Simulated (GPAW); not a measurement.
The system is Al3Pt2.

```
Pt Al
1.0
     4.20714    0.00000    0.00000
    -2.10357    3.64349    0.00000
     0.00000    0.00000    5.18896
Pt Al
2 3
Cartesian
  2.1036 1.2145 4.3269
  0.0000 2.4290 0.8620
  2.1036 1.2145 1.8326
  0.0000 2.4290 3.3564
  0.0000 0.0000 0.0000
```

The cell comes from a database or a generator and needn't be the stable form of this composition.

| Quantity | Value |
| --- | --- |
| Program | GPAW 26.7.0 |
| Task | relaxation of cell and atoms |
| Functional | PBEsol |
| Dispersion | D4 |
| Potentials or basis | PAW data sets generated in the run's folder for this functional |
| Cutoff | 600 eV |
| Basis | pw |
| k mesh | 5 × 5 × 4 |
| Occupations | fermi-dirac, width 0.05 eV |
| Spin | no spin polarisation |

At the start: pressure -2.3 GPa; volume 15.91 Å³/atom.

Q: Where does the relaxation end?

A: Over 7 steps the energy falls by 3.0 meV/atom and the volume is 15.69 Å³/atom (-1.4 %); space group P-3m1 (No. 164, to 0.05 Å).

Step by step:
| step | energy change (eV) | largest force (eV/Å) | pressure (GPa) | volume (Å³) |
| --- | --- | --- | --- | --- |
| 1 | 0.0000 | 0.1935 | -2.32 | 79.54 |
| 2 | -0.0035 | 0.1530 | -2.00 | 79.38 |
| 3 | -0.0125 | 0.0780 | -0.07 | 78.49 |
| 4 | -0.0130 | 0.0599 | -0.05 | 78.48 |
| 5 | -0.0142 | 0.0317 | 0.26 | 78.33 |
| 6 | -0.0143 | 0.0288 | 0.26 | 78.34 |
| 7 | -0.0148 | 0.0083 | 0.03 | 78.45 |

Final structure:
```xyz
5
Lattice="4.2023 0.0000 0.0000 -2.1012 3.6393 0.0000 0.0000 0.0000 5.1298" Properties=species:S:1:pos:R:3 pbc="T T T"
Pt    2.1012    1.2131    4.2954
Pt    0.0000    2.4262    0.8344
Al    2.1012    1.2131    1.8121
Al    0.0000    2.4262    3.3177
Al    0.0000    0.0000    0.0000
```

Caveat: the real-space grid changes only in steps as the cell moves; pairwise dispersion overbinds metals, which lowers pressure and volume.

Time and hardware: the PBEsol+D4 cell relaxation behind this (5 atoms in its input) took 3.3 min (wall time) on one thread of AMD EPYC 7R13 (Zen 3). The host was shared with other jobs.
